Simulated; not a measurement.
# Sn: single points about a listed cell

A set of self-consistent runs on Sn under random distortions, swapped elements, distortions that keep the symmetry, other functionals, to map its energy surface near the listed cell.

Computed with an electronic-structure code (DFT PBE, scalar-relativistic, plane waves, PAW, unless a step's input says otherwise).

1 further run of the same task is left out (set aside as unsound or not needed).

## (1) The starting structure

It takes space group I4/mmm (No. 139, tetragonal). The conventional cell has a = 3.182 Å, b = 3.182 Å, c = 5.831 Å, α = 90.00°, β = 90.00°, γ = 90.00°. Sn (site symmetry 4/mmm) is surrounded by 4 Sn at 3.18 Å.

Structure file:

```cif
data_structure
_symmetry_space_group_name_H-M 'I4/mmm'
_symmetry_Int_Tables_number 139
_cell_length_a 3.1815
_cell_length_b 3.1815
_cell_length_c 5.8313
_cell_angle_alpha 90.000
_cell_angle_beta 90.000
_cell_angle_gamma 90.000
_cell_volume 59.02
loop_
_atom_site_label
_atom_site_type_symbol
_atom_site_symmetry_multiplicity
_atom_site_Wyckoff_symbol
_atom_site_fract_x
_atom_site_fract_y
_atom_site_fract_z
_atom_site_occupancy
Sn1 Sn 2 a 0.00000 0.00000 0.00000 1
```

The structure comes from the Crystallography Open Database.

## (2) Substitution of an element, cell strained: Sn → C, first probe

What differs from the listed cell: C takes all sites of Sn, and lengths are scaled by 0.728 as a first guess of the size; strain xx, yy, zz, yz, xz, xy = -0.7, -0.7, +5.3, +0.0, +0.0, +0.0 %.

input.yaml

```yaml
crystal:
  lattice:
    - [-1.1500041248, 1.1500041248, 2.2351824301]
    - [1.1500041248, -1.1500041248, 2.2351824301]
    - [1.1500041248, 1.1500041248, -2.2351824301]
  atoms:
    - { symbol: C, position: [0.0, 0.0, 0.0] }
basis:
  ecutwfc: 420
kpoints:
  mp_grid: { grid: [10, 10, 10] }
hamiltonian:
  xc: pbe
scf:
  occupations: { method: gaussian, width: 0.1 }
output:
  forces: true
  stress: true
  eigenvalues: true
```

The program printed:

```text
[... 29 lines left out ...]
SCF 1 converged in 6 iterations: F = -245.959807 eV  dr2 = 7.52e-11
SCF converged after 6 iterations
Free energy (F): -245.959807 eV
Harris-Foulkes:  -245.959807 eV  (|F-HF|=3.92e-11)
Internal energy: -245.957402 eV  (E = F + TS)
E sigma→0 (E₀):  -245.958604 eV
Entropy (-TS):   -0.002405 eV (-2.405 meV/atom)
Fermi energy:    3.972561 eV
--- Per-component energies (eV) ---
  E_band       = -5.918962
  E_kinetic    = 70.253024
  E_local      = -70.755137  (includes V_loc(G=0)·N_el)
  E_nonlocal   = 28.416566
  E_hartree    = 11.495612
  E_xc         = -43.292439
  E_vxc        = -53.159818  (∫ρ·V_xc dr)
  E_paw        = -96.859010  (= ΣΔE_a)
  E_vpaw       = -3.664872  (= ΣTr[D̂ρ^β])
  E_aug_tail   = 0.000000  (compensation charges beyond the density's cutoff)
  E_ewald      = -145.216017
  E_smearing   = -0.002405  (= −TS)
  E_closure    = -0.000000  (closes the sum)
  Σ components = -245.959807   (vs F -245.959807, Δ=0.00e0)
--- Forces (eV/Å), atoms counted from 1 ---
  atom   1  C      0.00000000    -0.00000000    -0.00000000
  max |Σ_I F_I| component: 1.16e-33 eV/Å
--- Stress (GPa, compression-positive) ---
      -42.441308       0.000000       0.000000
        0.000000     -42.441308      -0.000000
        0.000000       0.000000     -15.879553
  P = ⅓ Tr σ = -33.5874 GPa (-335.874 kbar)
--- Band table (eV; the first three rows and the last of 102) ---
  k-point 0: bands = ["-9.6621", "7.4028", "9.5006", "9.5006", "21.4416", "27.5244"]
  k-point 1: bands = ["-9.2073", "7.3564", "8.6835", "8.9186", "21.7118", "27.2289"]
  k-point 2: bands = ["-7.8628", "6.9306", "7.1676", "7.4998", "21.9973", "23.3411"]
  k-point 101: bands = ["-5.6867", "-0.9380", "8.2920", "8.2920", "21.0786", "22.6556"]
```

Wall time 0.67 s (1 thread of an Arm CPU, shared host); peak memory 0.31 GiB.

## (3) Substitution of an element, cell strained: Sn → C

Edit input.yaml of step 2 so:

```diff
@@ -10,3 +10,3 @@
 kpoints:
-  mp_grid: { grid: [10, 10, 10] }
+  mp_grid: { grid: [26, 26, 26] }
 hamiltonian:
```

The program printed, shortened:

```text
Warning: RAYON_NUM_THREADS=1 ignored (pool sized by the plan → 1); use --threads N
[...]
Pseudopotentials: kind: paw
Pseudopotential: C, paw, valence charge 4, recommended cutoff 420 eV (normal), C.paw
Functional definition: PBE
[...]
Crystal: 1 atoms, lattice volume = 11.824 Å³
Basis set: ecut = 420 eV, 235 PW (Γ), exchange–correlation on 40×40×40 points (8 copies of the dense FFT grid, shifted against one another)
Bands: 6, of which v1, the nominal top of the filled ones, is band 2 counted from 1 (1 counted from 0)
Symmetry: 16 space group operations
Space group: I4/mmm (ITA 139), of the structure as read, at distance tolerance 2.3e-5 Å
k-points: 1330 of 17576
[...]
SCF iter   1: F=—  HF=-245.945687 eV  |F-HF|=—  |Δ(HF+E_count)|=         —  Δρ=4.42e-3  dr2=1.23e-3  ethr=1.77e-3  ⟨swp⟩=5.0  Hψ=59849  notcnv=0
[...]
SCF iter   6: F=-245.945481 eV  HF=-245.945481 eV  |F-HF|=2.04e-9  |Δ(HF+E_count)|=   1.59e-8  Δρ=6.17e-6  dr2=3.85e-9  ethr=1.13e-9  ⟨swp⟩=2.3  Hψ=25763  notcnv=0
[...]
SCF converged after 6 iterations
Free energy (F): -245.945481 eV
[...]
E sigma→0 (E₀):  -245.944208 eV
Entropy (-TS):   -0.002545 eV (-2.545 meV/atom)
Fermi energy:    3.932401 eV
[...]
--- Forces (eV/Å), atoms counted from 1 ---
  atom   1  C      0.00000000     0.00000000     0.00000000
[...]
--- Stress (GPa, compression-positive) ---
      -42.631189       0.000000       0.000000
        0.000000     -42.631189       0.000000
        0.000000      -0.000000     -15.992768
  P = ⅓ Tr σ = -33.7517 GPa (-337.517 kbar)
--- Band table (eV; the first three rows and the last of 1330) ---
  k-point 0: bands = ["-9.6679", "7.4013", "9.4885", "9.4885", "21.4386", "27.5138"]
[...]
```

Run time: 5.7 s. Hardware: 1 thread of an Arm CPU, shared host; peak memory 0.46 GiB.

## (4) A random distortion, cell strained

Against the listed cell: strain xx, yy, zz, yz, xz, xy = +3.7, +3.8, +5.2, +0.0, +0.0, -0.3 %.

input.yaml

```yaml
crystal:
  lattice:
    - [-1.655220091, 1.655098496, 3.069135307]
    - [1.652362754, -1.655156809, 3.067608187]
    - [1.646725486, 1.646662204, -3.069167122]
  atoms:
    - { symbol: Sn, position: [0.0, 0.0, 0.0] }
basis:
  ecutwfc: 420
kpoints:
  mp_grid: { grid: [12, 12, 16] }
hamiltonian:
  xc: pbe
scf:
  occupations: { method: gaussian, width: 0.1 }
output:
  forces: true
  stress: true
  eigenvalues: true
```

The program printed, shortened:

```text
Warning: RAYON_NUM_THREADS=1 ignored (pool sized by the plan → 1); use --threads N
[...]
Pseudopotentials: kind: paw
Pseudopotential: Sn, paw, valence charge 14, recommended cutoff 420 eV (normal), Sn.paw
Functional definition: PBE
[...]
Crystal: 1 atoms, lattice volume = 33.423 Å³
Basis set: ecut = 420 eV, 647 PW (Γ), exchange–correlation on 54×54×54 points (8 copies of the dense FFT grid, shifted against one another)
Bands: 11, of which v1, the nominal top of the filled ones, is band 7 counted from 1 (6 counted from 0)
Symmetry: 2 space group operations
Space group: P-1 (ITA 2), of the structure as read, at distance tolerance 3.2e-5 Å
k-points: 1156 of 2304
[...]
SCF iter   1: F=—  HF=-6024.019099 eV  |F-HF|=—  |Δ(HF+E_count)|=         —  Δρ=7.74e-4  dr2=1.50e-4  ethr=1.77e-3  ⟨swp⟩=5.0  Hψ=76738  notcnv=0
[...]
SCF iter   6: F=-6024.018623 eV  HF=-6024.018623 eV  |F-HF|=5.76e-10  |Δ(HF+E_count)|=   2.95e-8  Δρ=2.61e-6  dr2=2.20e-9  ethr=2.54e-10  ⟨swp⟩=3.6  Hψ=46732  notcnv=0
[...]
SCF converged after 6 iterations
Free energy (F): -6024.018623 eV
[...]
E sigma→0 (E₀):  -6024.016889 eV
Entropy (-TS):   -0.003468 eV (-3.468 meV/atom)
Fermi energy:    8.088639 eV
[...]
--- Forces (eV/Å), atoms counted from 1 ---
  atom   1  Sn     0.00000000     0.00000000     0.00000000
[...]
--- Stress (GPa, compression-positive) ---
       -4.381604       0.020341      -0.079400
        0.020341      -4.416309      -0.078275
       -0.079400      -0.078275      -6.339001
  P = ⅓ Tr σ = -5.0456 GPa (-50.456 kbar)
--- Band table (eV; the first three rows and the last of 1156) ---
  k-point 0: bands = ["-13.4922", "-13.4540", "-13.3853", "-13.3831", "-13.3112", "-1.7238", "12.9011", "14.4742", "14.5026", "17.5210", "18.3597"]
[...]
```

Run time: 20 s. Hardware: 1 thread of an Arm CPU, shared host; peak memory 0.72 GiB.

## (5) A change within the space group

The change: strain xx, yy, zz, yz, xz, xy = +0.8, +0.8, +3.8, +0.0, +0.0, +0.0 %.

input.yaml

```yaml
crystal:
  lattice:
    - [-1.6040645775, 1.6040645775, 3.0275234905]
    - [1.6040645775, -1.6040645775, 3.0275234905]
    - [1.6040645775, 1.6040645775, -3.0275234905]
  atoms:
    - { symbol: Sn, position: [0.0, 0.0, 0.0] }
basis:
  ecutwfc: 420
kpoints:
  mp_grid: { grid: [18, 18, 18] }
hamiltonian:
  xc: pbe
scf:
  occupations: { method: gaussian, width: 0.1 }
output:
  forces: true
  stress: true
  eigenvalues: true
  populations: true
```

The program printed, shortened:

```text
Warning: RAYON_NUM_THREADS=1 ignored (pool sized by the plan → 1); use --threads N
[...]
Pseudopotentials: kind: paw
Pseudopotential: Sn, paw, valence charge 14, recommended cutoff 420 eV (normal), Sn.paw
Functional definition: PBE
[...]
Crystal: 1 atoms, lattice volume = 31.160 Å³
Basis set: ecut = 420 eV, 623 PW (Γ), exchange–correlation on 54×54×54 points (8 copies of the dense FFT grid, shifted against one another)
Bands: 11, of which v1, the nominal top of the filled ones, is band 7 counted from 1 (6 counted from 0)
Symmetry: 16 space group operations
Space group: I4/mmm (ITA 139), of the structure as read, at distance tolerance 3.1e-5 Å
k-points: 480 of 5832
[...]
SCF iter   1: F=—  HF=-6024.073569 eV  |F-HF|=—  |Δ(HF+E_count)|=         —  Δρ=8.31e-4  dr2=1.35e-4  ethr=1.77e-3  ⟨swp⟩=5.0  Hψ=31683  notcnv=0
[...]
SCF iter   6: F=-6024.073095 eV  HF=-6024.073095 eV  |F-HF|=1.27e-11  |Δ(HF+E_count)|=   5.77e-9  Δρ=1.32e-6  dr2=6.66e-10  ethr=1.39e-10  ⟨swp⟩=3.1  Hψ=19796  notcnv=0
[...]
SCF converged after 6 iterations
Free energy (F): -6024.073095 eV
[...]
E sigma→0 (E₀):  -6024.071520 eV
Entropy (-TS):   -0.003151 eV (-3.151 meV/atom)
Fermi energy:    8.979951 eV
[...]
--- Forces (eV/Å), atoms counted from 1 ---
  atom   1  Sn     0.00000000     0.00000000     0.00000000
[...]
--- Stress (GPa, compression-positive) ---
       -2.325730       0.000000       0.000000
        0.000000      -2.325730      -0.000000
       -0.000000      -0.000000      -4.956448
  P = ⅓ Tr σ = -3.2026 GPa (-32.026 kbar)
--- Band table (eV; the first three rows and the last of 480) ---
  k-point 0: bands = ["-12.6525", "-12.5863", "-12.4954", "-12.4954", "-12.4140", "-1.2709", "14.0012", "15.9058", "15.9058", "18.5410", "19.6680"]
[...]
--- Löwdin populations: 1 site ---
  site symbol       q [e]
     0     Sn     13.9693
  spilling = 0.002195 (of n_electrons = 14.000000)
```

It took 11 s on 1 thread of an Arm CPU, shared host; peak memory 0.48 GiB.

By site:

```csv
atom,Löwdin electrons
Sn1,13.97
```

## (6) A distortion that keeps the symmetry

The change: strain xx, yy, zz, yz, xz, xy = -1.4, -1.4, +4.6, +0.0, +0.0, +0.0 %.

input.yaml

```yaml
crystal:
  lattice:
    - [-1.5685272225, 1.5685272225, 3.0498573695]
    - [1.5685272225, -1.5685272225, 3.0498573695]
    - [1.5685272225, 1.5685272225, -3.0498573695]
  atoms:
    - { symbol: Sn, position: [0.0, 0.0, 0.0] }
basis:
  ecutwfc: 420
kpoints:
  mp_grid: { grid: [18, 18, 18] }
hamiltonian:
  xc: pbe
scf:
  occupations: { method: gaussian, width: 0.1 }
output:
  forces: true
  stress: true
  eigenvalues: true
```

The program printed, shortened:

```text
Warning: RAYON_NUM_THREADS=1 ignored (pool sized by the plan → 1); use --threads N
[...]
Pseudopotentials: kind: paw
Pseudopotential: Sn, paw, valence charge 14, recommended cutoff 420 eV (normal), Sn.paw
Functional definition: PBE
[...]
Crystal: 1 atoms, lattice volume = 30.014 Å³
Basis set: ecut = 420 eV, 615 PW (Γ), exchange–correlation on 54×54×54 points (8 copies of the dense FFT grid, shifted against one another)
Bands: 11, of which v1, the nominal top of the filled ones, is band 7 counted from 1 (6 counted from 0)
Symmetry: 16 space group operations
Space group: I4/mmm (ITA 139), of the structure as read, at distance tolerance 3.1e-5 Å
k-points: 480 of 5832
[...]
SCF iter   1: F=—  HF=-6024.079856 eV  |F-HF|=—  |Δ(HF+E_count)|=         —  Δρ=9.41e-4  dr2=1.86e-4  ethr=1.77e-3  ⟨swp⟩=5.0  Hψ=31556  notcnv=0
[...]
SCF iter   6: F=-6024.079375 eV  HF=-6024.079375 eV  |F-HF|=3.27e-9  |Δ(HF+E_count)|=   1.52e-8  Δρ=3.12e-6  dr2=3.05e-9  ethr=1.85e-10  ⟨swp⟩=2.9  Hψ=18486  notcnv=0
[...]
SCF converged after 6 iterations
Free energy (F): -6024.079375 eV
[...]
E sigma→0 (E₀):  -6024.077425 eV
Entropy (-TS):   -0.003901 eV (-3.901 meV/atom)
Fermi energy:    9.471383 eV
[...]
--- Forces (eV/Å), atoms counted from 1 ---
  atom   1  Sn     0.00000000     0.00000000     0.00000000
[...]
--- Stress (GPa, compression-positive) ---
       -0.557225      -0.000000       0.000000
       -0.000000      -0.557225       0.000000
        0.000000      -0.000000      -4.067537
  P = ⅓ Tr σ = -1.7273 GPa (-17.273 kbar)
--- Band table (eV; the first three rows and the last of 480) ---
  k-point 0: bands = ["-12.2084", "-12.1206", "-12.0022", "-12.0022", "-11.9119", "-1.0360", "14.2776", "16.7546", "16.7546", "18.6302", "20.4377"]
[...]
```

Wall time 8.1 s (1 thread of an Arm CPU, shared host); peak memory 0.49 GiB.

(Part 1 of 2 ends here.)
